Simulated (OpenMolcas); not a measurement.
# Mo: CASSCF and CASPT2 terms and fine-structure levels, part 3 of 3

Aim: the low terms and levels of Mo, with their order and spacing, then second-order correlation under several settings.

OpenMolcas 26.06; ANO-R2, X2C, active space 6 electrons in 5 orbitals (4d), orbitals: ground spin, each parity. Earlier steps stand in the parts before.

**8. CASPT2: IPEA 0.75 (closed shells correlated: 4s 4p)**

Contents of a.inp:

```
>>> COPY JOB001 $Project.JobIph
&CASPT2
Multistate=5 1 2 3 4 5
Frozen=8 6
IPEA=0.75
MaxIter=60
WThr=0.0 0.3 0.05
PrWF=0.5
NoMix
>>> COPY JOB002 $Project.JobIph
&CASPT2
Multistate=35 1 2 3 4 5 6 7 8 9 10 11 12 13 14 15 16 17 18 19 20 21 22
23 24 25 26 27 28 29 30 31 32 33 34 35
Frozen=8 6
IPEA=0.75
MaxIter=60
WThr=0.0 0.3 0.05
PrWF=0.5
NoMix
>>> COPY JOB003 $Project.JobIph
&CASPT2
Multistate=35 1 2 3 4 5 6 7 8 9 10 11 12 13 14 15 16 17 18 19 20 21 22
23 24 25 26 27 28 29 30 31 32 33 34 35
Frozen=8 6
IPEA=0.75
MaxIter=60
WThr=0.0 0.3 0.05
PrWF=0.5
NoMix
```

Output:

```text
Orbital specifications:
      -----------------------

      Symmetry species                           1   2
                                                ag  au
      Frozen orbitals                            8   6
      Inactive orbitals                          1   3
      Active orbitals                            5   0
      Secondary orbitals                        22  20
      Deleted orbitals                           0   0
      Number of basis functions                 36  29
Type of calculation                        MS-CASPT2
      Fock operator                              state-specific
      IPEA shift                                 0.75
      Real shift                                 0.00
      Imaginary shift                            0.00
      The input orbitals will be transformed to quasi-canonical
Reference energy:       -4046.0735209425
      E2 (Non-variational):      -0.3924099512
      E2 (Variational):          -0.3924099694
      Total energy:           -4046.4659309119
      Residual norm:              0.0000003736
      Reference weight:           0.90879
      Contributions to the CASPT2 correlation energy
      Active & Virtual Only:         -0.1087856754
      One Inactive Excited:          -0.1704867415
      Two Inactive Excited:          -0.1131375344
Reference energy:       -4046.0735209425
      E2 (Non-variational):      -0.3926883336
      E2 (Variational):          -0.3926883444
      Total energy:           -4046.4662092869
      Residual norm:              0.0000002604
      Reference weight:           0.90801
      Contributions to the CASPT2 correlation energy
      Active & Virtual Only:         -0.1090693987
      One Inactive Excited:          -0.1704814041
      Two Inactive Excited:          -0.1131375308
::    CASPT2 Root  1     Total energy:  -4046.46593091
::    CASPT2 Root  2     Total energy:  -4046.46620929
::    CASPT2 Root  3     Total energy:  -4046.46598840
::    CASPT2 Root  4     Total energy:  -4046.46611159
::    CASPT2 Root  5     Total energy:  -4046.46626060
::    MS-CASPT2 Root  1     Total energy:  -4046.46628483
::    MS-CASPT2 Root  2     Total energy:  -4046.46626176
::    MS-CASPT2 Root  3     Total energy:  -4046.46609903
::    MS-CASPT2 Root  4     Total energy:  -4046.46595179
::    MS-CASPT2 Root  5     Total energy:  -4046.46590335
Orbital specifications:
      -----------------------

      Symmetry species                           1   2
                                                ag  au
      Frozen orbitals                            8   6
      Inactive orbitals                          1   3
      Active orbitals                            5   0
      Secondary orbitals                        22  20
      Deleted orbitals                           0   0
      Number of basis functions                 36  29
Type of calculation                        MS-CASPT2
      Fock operator                              state-specific
      IPEA shift                                 0.75
      Real shift                                 0.00
      Imaginary shift                            0.00
      The input orbitals will be transformed to quasi-canonical
Reference energy:       -4046.0193507679
      E2 (Non-variational):      -0.3930079979
      E2 (Variational):          -0.3930080145
      Total energy:           -4046.4123587824
      Residual norm:              0.0000001898
      Reference weight:           0.91197
      Contributions to the CASPT2 correlation energy
      Active & Virtual Only:         -0.1076429867
      One Inactive Excited:          -0.1745292882
      Two Inactive Excited:          -0.1108357229
Reference energy:       -4046.0193507679
      E2 (Non-variational):      -0.3928380256
      E2 (Variational):          -0.3928380341
      Total energy:           -4046.4121888020
      Residual norm:              0.0000001358
      Reference weight:           0.91221
      Contributions to the CASPT2 correlation energy
      Active & Virtual Only:         -0.1074678113
      One Inactive Excited:          -0.1745492683
      Two Inactive Excited:          -0.1108209460
::    CASPT2 Root  1     Total energy:  -4046.41235878
::    CASPT2 Root  2     Total energy:  -4046.41218880
::    CASPT2 Root  3     Total energy:  -4046.41266816
::    CASPT2 Root  4     Total energy:  -4046.41223547
::    CASPT2 Root  5     Total energy:  -4046.41281783
::    CASPT2 Root  6     Total energy:  -4046.41227498
::    CASPT2 Root  7     Total energy:  -4046.41223548
::    CASPT2 Root  8     Total energy:  -4046.41235784
::    CASPT2 Root  9     Total energy:  -4046.41231596
::    CASPT2 Root 10     Total energy:  -4046.41244710
::    CASPT2 Root 11     Total energy:  -4046.41246802
::    CASPT2 Root 12     Total energy:  -4046.41000474
::    CASPT2 Root 13     Total energy:  -4046.41001961
::    CASPT2 Root 14     Total energy:  -4046.41001841
::    CASPT2 Root 15     Total energy:  -4046.40661110
::    CASPT2 Root 16     Total energy:  -4046.40676953
::    CASPT2 Root 17     Total energy:  -4046.40651216
::    CASPT2 Root 18     Total energy:  -4046.40655872
::    CASPT2 Root 19     Total energy:  -4046.40681709
::    CASPT2 Root 20     Total energy:  -4046.40651001
::    CASPT2 Root 21     Total energy:  -4046.40658164
::    CASPT2 Root 22     Total energy:  -4046.40355968
::    CASPT2 Root 23     Total energy:  -4046.40295378
::    CASPT2 Root 24     Total energy:  -4046.40307846
::    CASPT2 Root 25     Total energy:  -4046.40335265
::    CASPT2 Root 26     Total energy:  -4046.40380446
::    CASPT2 Root 27     Total energy:  -4046.40306310
::    CASPT2 Root 28     Total energy:  -4046.40370593
::    CASPT2 Root 29     Total energy:  -4046.40334636
::    CASPT2 Root 30     Total energy:  -4046.40412007
Orbital specifications:
      -----------------------

      Symmetry species                           1   2
                                                ag  au
      Frozen orbitals                            8   6
      Inactive orbitals                          1   3
      Active orbitals                            5   0
      Secondary orbitals                        22  20
      Deleted orbitals                           0   0
      Number of basis functions                 36  29
Type of calculation                        MS-CASPT2
      Fock operator                              state-specific
      IPEA shift                                 0.75
      Real shift                                 0.00
      Imaginary shift                            0.00
      The input orbitals will be transformed to quasi-canonical
Reference energy:       -4045.9922656806
      E2 (Non-variational):      -0.3988360778
      E2 (Variational):          -0.3988360782
      Total energy:           -4046.3911017588
      Residual norm:              0.0000002388
      Reference weight:           0.90891
      Contributions to the CASPT2 correlation energy
      Active & Virtual Only:         -0.1105122293
      One Inactive Excited:          -0.1783185688
      Two Inactive Excited:          -0.1100052796
Reference energy:       -4045.9922656806
      E2 (Non-variational):      -0.3987163815
      E2 (Variational):          -0.3987164266
      Total energy:           -4046.3909821073
      Residual norm:              0.0000005886
      Reference weight:           0.90893
      Contributions to the CASPT2 correlation energy
      Active & Virtual Only:         -0.1104941967
      One Inactive Excited:          -0.1782655600
      Two Inactive Excited:          -0.1099566248
::    CASPT2 Root  1     Total energy:  -4046.39110176
::    CASPT2 Root  2     Total energy:  -4046.39098211
::    CASPT2 Root  3     Total energy:  -4046.39170098
::    CASPT2 Root  4     Total energy:  -4046.39055316
::    CASPT2 Root  5     Total energy:  -4046.39243028
::    CASPT2 Root  6     Total energy:  -4046.39203297
::    CASPT2 Root  7     Total energy:  -4046.39537925
::    CASPT2 Root  8     Total energy:  -4046.39499499
::    CASPT2 Root  9     Total energy:  -4046.39085127
::    CASPT2 Root 10     Total energy:  -4046.39491441
::    CASPT2 Root 11     Total energy:  -4046.38987304
::    CASPT2 Root 12     Total energy:  -4046.39150376
::    CASPT2 Root 13     Total energy:  -4046.39286263
::    CASPT2 Root 14     Total energy:  -4046.39121725
::    CASPT2 Root 15     Total energy:  -4046.39219935
::    CASPT2 Root 16     Total energy:  -4046.39173765
::    CASPT2 Root 17     Total energy:  -4046.39189537
::    CASPT2 Root 18     Total energy:  -4046.39144344
::    CASPT2 Root 19     Total energy:  -4046.39126033
::    CASPT2 Root 20     Total energy:  -4046.39234181
::    CASPT2 Root 21     Total energy:  -4046.39188729
::    CASPT2 Root 22     Total energy:  -4046.39212804
::    CASPT2 Root 23     Total energy:  -4046.37991293
::    CASPT2 Root 24     Total energy:  -4046.37766020
::    CASPT2 Root 25     Total energy:  -4046.37755562
::    CASPT2 Root 26     Total energy:  -4046.37779780
::    CASPT2 Root 27     Total energy:  -4046.37761812
::    CASPT2 Root 28     Total energy:  -4046.37766733
::    CASPT2 Root 29     Total energy:  -4046.36106176
::    CASPT2 Root 30     Total energy:  -4046.36363672
```

This run took 15 s in all on 1 thread of Arm Neoverse V1, shared host.

SS-CASPT2: lowest energy less the reference's lowest, -0.3926 hartree; reference weights 0.896 to 0.912. These are the single-state energies of the run (the lines without MS-).

Spin-free terms, from the roots grouped by L:

| configuration | term | E (cm⁻¹) | spread (cm-1) |
| --- | --- | --- | --- |
| 4d⁶ | ⁵D | 0.0 | 72 |
| 4d⁶ | ³H | 11790 | 138 |
| 4d⁶ | ³P | 12310 | 3 |
| 4d⁶ | ³F | 13050 | 67 |
| 4d⁶ | ³G | 13750 | 256 |
| 4d⁶ | ¹I | 16210 | 1208 |
| 4d⁶ | ¹G | 16310 | 247 |
| 4d⁶ | ³D | 16690 | 146 |
| 4d⁶ | ¹S | 18920 | 0 |
| 4d⁶ | ¹D | 19410 | 53 |
| 4d⁶ | ¹F | 22380 | 1029 |

Fine-structure levels, from the RASSI matrix with the averaged CASPT2 term energies on its diagonal:

```tsv
Configuration	Term	J	E (cm⁻¹)	Leading %	Second
4d⁶	⁵D	4	0.0	99	
4d⁶	⁵D	3	538	100	
4d⁶	⁵D	2	896	99	
4d⁶	⁵D	1	1127	99	
4d⁶	⁵D	0	1241	99	
4d⁶	³H	6	12030	98	
4d⁶	³P	2	12080	98	
4d⁶	³H	5	12210	90	10 ³G
4d⁶	³H	4	12220	73	11 ³G
4d⁶	³F	4	13210	70	21 ³H
4d⁶	³F	3	13430	82	18 ³G
4d⁶	³P	1	13680	98	
4d⁶	³F	2	13740	98	
4d⁶	³P	0	14120	93	7 ¹S
4d⁶	³G	5	14230	90	10 ³H
4d⁶	³G	4	14820	81	14 ³F
4d⁶	³G	3	14950	82	18 ³F
4d⁶	¹I	6	16870	98	
4d⁶	³D	2	17180	94	4 ¹D
4d⁶	³D	1	17200	99	
4d⁶	¹G	4	17260	91	5 ³F
4d⁶	³D	3	17340	99	
4d⁶	¹S	0	19880	93	7 ³P
4d⁶	¹D	2	20260	94	4 ³D
```

Transitions at SS-CASPT2 energies (vacuum wavelengths; branching counts decays inside the model space alone):

| upper | lower | type | λ (nm) | A (s-1) | branching % |
| --- | --- | --- | --- | --- | --- |
| 4d⁶ ³D₃ | 4d⁶ ⁵D₄ | M1 | 576.7 | 1.75e-01 | 54.8 |
| 4d⁶ ³D₃ | 4d⁶ ⁵D₃ | M1 | 595.2 | 6.12e-02 | 19.2 |
| 4d⁶ ³D₂ | 4d⁶ ⁵D₂ | M1 | 614.1 | 8.74e-02 | 43.3 |
| 4d⁶ ³G₄ | 4d⁶ ⁵D₄ | M1 | 674.6 | 5.59e-02 | 58.3 |
| 4d⁶ ³F₄ | 4d⁶ ⁵D₄ | M1 | 757 | 3.03e-01 | 81.6 |
| 4d⁶ ³P₀ | 4d⁶ ⁵D₁ | M1 | 769.9 | 6.32e-01 | 99.0 |
| 4d⁶ ³F₃ | 4d⁶ ⁵D₃ | M1 | 775.7 | 1.82e-01 | 63.3 |
| 4d⁶ ³F₂ | 4d⁶ ⁵D₂ | M1 | 778.7 | 8.52e-02 | 56.1 |
| 4d⁶ ³P₁ | 4d⁶ ⁵D₂ | M1 | 782.4 | 4.90e-01 | 70.9 |
| 4d⁶ ³F₄ | 4d⁶ ⁵D₃ | M1 | 789.1 | 5.16e-02 | 13.9 |
| 4d⁶ ³F₃ | 4d⁶ ⁵D₂ | M1 | 797.8 | 5.87e-02 | 20.4 |
| 4d⁶ ³H₄ | 4d⁶ ⁵D₄ | M1 | 818.4 | 4.92e-02 | 86.2 |
| 4d⁶ ³P₂ | 4d⁶ ⁵D₃ | M1 | 866.3 | 4.05e-01 | 89.0 |
| 4d⁶ ¹F₃ | 4d⁶ ³G₄ | M1 | 1217 | 5.94e-02 | 28.6 |
| 4d⁶ ¹D₂ | 4d⁶ ³F₃ | M1 | 1464 | 1.37e-01 | 34.9 |
| 4d⁶ ¹D₂ | 4d⁶ ³F₂ | M1 | 1533 | 8.75e-02 | 22.2 |
| 4d⁶ ¹S₀ | 4d⁶ ³P₁ | M1 | 1613 | 8.54e-01 | 97.8 |
| 4d⁶ ¹G₄ | 4d⁶ ³H₅ | M1 | 1980 | 1.16e-01 | 32.8 |
| 4d⁶ ¹I₆ | 4d⁶ ³H₆ | M1 | 2066 | 5.96e-02 | 62.7 |
| 4d⁶ ¹I₆ | 4d⁶ ³H₅ | M1 | 2146 | 3.47e-02 | 36.5 |
| 4d⁶ ¹G₄ | 4d⁶ ³F₄ | M1 | 2469 | 1.52e-01 | 43.2 |
| 4d⁶ ¹G₄ | 4d⁶ ³F₃ | M1 | 2610 | 4.78e-02 | 13.6 |

**9. CASPT2: IPEA 0.35 (closed shells correlated: 3d 4s 4p)**

a.inp: that of step 8 with these lines changed.

```diff
@@ -3,4 +3,4 @@
 Multistate=5 1 2 3 4 5
-Frozen=8 6
-IPEA=0.75
+Frozen=3 6
+IPEA=0.35
 MaxIter=60
@@ -13,4 +13,4 @@
 23 24 25 26 27 28 29 30 31 32 33 34 35
-Frozen=8 6
-IPEA=0.75
+Frozen=3 6
+IPEA=0.35
 MaxIter=60
@@ -23,4 +23,4 @@
 23 24 25 26 27 28 29 30 31 32 33 34 35
-Frozen=8 6
-IPEA=0.75
+Frozen=3 6
+IPEA=0.35
 MaxIter=60
```

Output (excerpt; [...] marks lines left out):

```text
[...]
      Active orbitals                            5   0
[...]
      E2 (Variational):          -0.4522599597
      Total energy:           -4046.5257809022
[...]
::    CASPT2 Root  1     Total energy:  -4046.52578090
::    CASPT2 Root  2     Total energy:  -4046.52619484
[...]
::    CASPT2 Root 27     Total energy:  -4046.43993037
::    CASPT2 Root 28     Total energy:  -4046.44014035
::    CASPT2 Root 29     Total energy:  -4046.42850596
::    CASPT2 Root 30     Total energy:  -4046.42989875
```

This run: 25 s of run time, 1 thread of Arm Neoverse V1, shared host.

What is wrong: The equations converged, but the reference weight falls to 0.45 for one root against 0.89 for the best: an intruder state spoils these energies, so they are left out of the comparison.

**10. Levels by method**

A. CASSCF
B. XMS-CASPT2, IPEA 0.2, imaginary shift 0.4 (closed shells correlated: 3d 4s 4p)
C. SS-CASPT2, IPEA 0.75 (closed shells correlated: 4s 4p)

Energies in cm⁻¹ above each method's lowest level.

| level | A | B | C |
| --- | --- | --- | --- |
| 4d⁶ ⁵D₄ | 0.0 | 0.0 | 0.0 |
| 4d⁶ ⁵D₃ | 538 | 542 | 538 |
| 4d⁶ ⁵D₂ | 900 | 897 | 896 |
| 4d⁶ ⁵D₁ | 1131 | 1126 | 1127 |
| 4d⁶ ⁵D₀ | 1245 | 1238 | 1241 |
| 4d⁶ ³H₆ | 12148 | 11370 | 12030 |
| 4d⁶ ³H₅ | 12385 | 11540 | 12210 |
| 4d⁶ ³H₄ | 12516 | 11480 | 12220 |
| 4d⁶ ³P₂ | 13106 | 11000 | 12080 |
| 4d⁶ ³F₄ | 13838 | 12200 | 13210 |
| 4d⁶ ³F₃ | 14127 | 12320 | 13430 |
| 4d⁶ ³F₂ | 14390 | 12570 | 13740 |
| 4d⁶ ³P₁ | 14688 | 12590 | 13680 |
| 4d⁶ ³P₀ | 15213 | 13020 | 14120 |
| 4d⁶ ³G₅ | 15368 | 13560 | 14230 |
| 4d⁶ ³G₄ | 15943 | 14100 | 14820 |
| 4d⁶ ³G₃ | 16092 | 14210 | 14950 |
| 4d⁶ ¹I₆ | 18472 | 16930 | 16870 |
| 4d⁶ ¹G₄ | 19678 | 16790 | 17260 |
| 4d⁶ ³D₁ | 19761 | 16490 | 17200 |
| 4d⁶ ³D₂ | 19782 | 16510 | 17180 |
| 4d⁶ ³D₃ | 19925 | 16650 | 17340 |
| 4d⁶ ¹S₀ | 22824 | 18730 | 19880 |
| 4d⁶ ¹D₂ | 24197 | 20490 | 20260 |

**11. Summary of results**

The summary covers parts 1 to 3.

```
                                                                                      quantity                                                                           value
                                                                                        method  XMS-CASPT2, IPEA 0.2, imaginary shift 0.4 (closed shells correlated: 3d 4s 4p)
                                                                                  lowest level                                           4d⁶ ⁵D₄, 99 % of that term, g = 1.500
                                                                   ground level listed by NIST                                                                             7S3
                                                                           first excited level                                                             4d⁶ ⁵D₃ at 542 cm⁻¹
                                                                  lowest level of another term                                                           4d⁶ ³P₂ at 11000 cm⁻¹
                                                       spin-orbit lowering of the lowest level                                                                        586 cm⁻¹
strongest of the lines computed, by gA (one parity, so forbidden lines), at SS-CASPT2 energies                                     4d⁶ ³F₄ → 4d⁶ ⁵D₄, 757 nm, A = 3.03e-01 s⁻¹
```

What each method costs and misses:

| method | time of its own steps | time with the reference | mean absolute difference from method B (cm-1) |
| --- | --- | --- | --- |
| A. CASSCF | 16 s | 16 s | 1700 |
| B. XMS-CASPT2, IPEA 0.2, imaginary shift 0.4, +3d 4s 4p | 16 s | 32 s | 0 |
| C. SS-CASPT2, IPEA 0.75, +4s 4p | 15 s | 31 s | 610 |

Times are of one thread on a shared host.

In words: The multiplet ⁵D is inverted; its intervals divided by the larger J differ by 19 % of their mean, where Landé's rule for pure LS coupling makes them equal. Second-order correlation (method B) scales the levels of the lowest configuration above 5000 cm⁻¹ by 0.82 to 0.94. Only the configurations of the active space and the roots asked for are present. The ground level that NIST lists is not among them. The triplets, singlets rest on orbitals optimised for another spin in at least one step, which raises them against the optimised states. Not all states of the active space went into the spin-orbit step. CASPT2 does not keep the components of a term degenerate, and the means are used. The free ion's ground configuration, as NIST lists it, lies outside this active space, so the lowest level here need not be the ground level. Levels of other configurations are missing from the list.
